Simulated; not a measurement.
# SnO2 (P6_3/mmc): scan of the energy under strain in Python

What does a strain cost in SnO2 (P6_3/mmc)? Wanted for SnO2 (P6_3/mmc): a scan of the energy under strain.

Program: an electronic-structure code, driven from Python. Level of theory: DFT LDA, plane waves, PAW. These are calculated values, not measurements.

## (1) Starting point

The structure is hexagonal, space group P6_3/mmc (No. 194). The conventional cell has a = 3.231 Å, b = 3.231 Å, c = 10.791 Å, α = 90.00°, β = 90.00°, γ = 120.00°. Around Sn (site symmetry -3m) lie 6 O at 2.12 Å. O (site symmetry 3m) has 3 Sn at 2.12 Å as nearest neighbours.

The script holds or builds the structure itself.

## (2) Script

run_strain.py

```python
"""A uniaxial strain scan of SnO2."""

import warnings

import dft as az
import matplotlib.pyplot as plt
import numpy as np

vectors0 = np.array([
    [3.230576, 0.0, 0.0],
    [-1.615288, 2.797761, 0.0],
    [0.0, 0.0, 10.790562],
])
sites = [
    ("Sn", (0.0, 0.0, 0.5)),
    ("Sn", (0.0, 0.0, 0.0)),
    ("O", (2 / 3, 1 / 3, 0.405862)),
    ("O", (2 / 3, 1 / 3, 0.094138)),
    ("O", (1 / 3, 2 / 3, 0.594138)),
    ("O", (1 / 3, 2 / 3, 0.905862)),
]


def make_crystal(cell):
    crystal = az.Crystal(lattice=az.Lattice.of(cell))
    for symbol, position in sites:
        crystal = crystal.atom(symbol, position)
    return crystal


def main() -> None:
    warnings.simplefilter("ignore", az.DeckWarning)

    # clamped ions: the fractional positions stay as typed
    values = np.linspace(-0.02, 0.02, 7)
    energies = []
    for d in values:
        strain = np.diag([0, 0, d])
        cell = vectors0 @ (np.eye(3) + strain)
        setup = (
            make_crystal(cell).calculation()
            .functional("lda")
            .pseudopotentials("paw")
            .occupations("fermi_dirac", width=0.05)
            .basis(520)
            .kpoints(12, 12, 2)  # sampling of the Brillouin zone
        )
        summary = setup.run(threads=1).report
        energies.append(summary["free_energy_ev"] / len(sites))
        print(f"d = {d:+.4f}  F = {energies[-1]:.5f} eV/atom")
    energies = np.array(energies)

    for value, e in zip(values, energies):
        print(f"strain {value:7.3f}   E - Emin = {1000 * (e - energies.min()):9.3f} meV/atom")
    plt.figure(figsize=(4.5, 3))
    plt.plot(values, 1000 * (energies - energies.min()), "o-")
    plt.xlabel("strain")
    plt.ylabel("meV/atom")
    plt.tight_layout()
    plt.savefig("strain.png", dpi=100)
    curvature = 2 * np.polyfit(values, energies, 3)[1]
    volume = abs(np.linalg.det(vectors0)) / len(sites)
    print(f"d2E/dd2 over the volume: {curvature / volume * 160.21766:.1f} GPa")


if __name__ == "__main__":
    main()
```

## (3) The input behind the calls

The engine receives this input (first run):

```yaml
crystal:
  lattice:
    - [3.230576, 0.0, 0.0]
    - [-1.615288, 2.797761, 0.0]
    - [0.0, 0.0, 10.574750759999999]
  atoms:
    - { symbol: Sn, position: [0.0, 0.0, 0.5] }
    - { symbol: Sn, position: [0.0, 0.0, 0.0] }
    - { symbol: O, position: [0.6666666666666666, 0.3333333333333333, 0.405862] }
    - { symbol: O, position: [0.6666666666666666, 0.3333333333333333, 0.094138] }
    - { symbol: O, position: [0.3333333333333333, 0.6666666666666666, 0.594138] }
    - { symbol: O, position: [0.3333333333333333, 0.6666666666666666, 0.905862] }
basis:
  ecutwfc: 520.0
kpoints:
  mp_grid:
    grid: [12, 12, 2]
hamiltonian:
  xc: lda
  pseudopotentials:
    kind: paw
scf:
  occupations:
    method: fermi_dirac
    width: 0.05
```

## (4) Running it

Command:

```sh
> python run_strain.py
```

Output:

```text
d = -0.0200  F = -2329.81760 eV/atom
d = -0.0133  F = -2329.81529 eV/atom
d = -0.0067  F = -2329.81256 eV/atom
d = +0.0000  F = -2329.80942 eV/atom
d = +0.0067  F = -2329.80588 eV/atom
d = +0.0133  F = -2329.80194 eV/atom
d = +0.0200  F = -2329.79761 eV/atom
strain  -0.020   E - Emin =     0.000 meV/atom
strain  -0.013   E - Emin =     2.314 meV/atom
strain  -0.007   E - Emin =     5.043 meV/atom
strain   0.000   E - Emin =     8.181 meV/atom
strain   0.007   E - Emin =    11.723 meV/atom
strain   0.013   E - Emin =    15.662 meV/atom
strain   0.020   E - Emin =    19.993 meV/atom
d2E/dd2 over the volume: 89.5 GPa
```

It took 54 s on 1 thread of Arm Neoverse V1, shared host; peak memory 0.51 GiB.

## (5) Inputs of later runs

The engine's inputs for some of the other runs:

Run 2, against run 1:

```diff
@@ -5 +5 @@
-    - [0.0, 0.0, 10.574750759999999]
+    - [0.0, 0.0, 10.64668784]
```

Run 5, against run 1:

```diff
@@ -5 +5 @@
-    - [0.0, 0.0, 10.574750759999999]
+    - [0.0, 0.0, 10.86249908]
```

Run 6, against run 1:

```diff
@@ -5 +5 @@
-    - [0.0, 0.0, 10.574750759999999]
+    - [0.0, 0.0, 10.93443616]
```

## (6) The engine's runs

From the records of these 7 runs:

```
run  strain  energy from run 1 (meV/atom)  SCF cycles  CPU time (s)
  1  -0.020                          0.00           7           7.5
  2  -0.013                          2.31           7           6.9
  3  -0.007                          5.04           7           6.7
  4   0.000                          8.18           7           7.5
  5   0.007                         11.72           7           7.1
  6   0.013                         15.66           7           7.8
  7   0.020                         19.99           7           8.1
```

## (7) Results

| quantity | value |
| --- | --- |
| curvature under the strain | 89.5 GPa |
| runs compared | 7 |
| range of energy | 19.99 meV/atom |
| lowest point, strain | -0.020 |

In words: Against the unstrained cell the energy per atom changes by -8.18 meV at one end of the scan and +11.81 meV at the other, and its second derivative over the volume is 89.5 GPa. The minimum lies outside the range, as the cell stands under stress. Reading the output:
- The curvature belongs to this strain pattern and to the cell's stress; it equals a single elastic constant only for simple patterns.
- The structure comes from a database of computed cells and needn't be a stable or known phase.
- The ions keep their fractional positions (clamped ions).
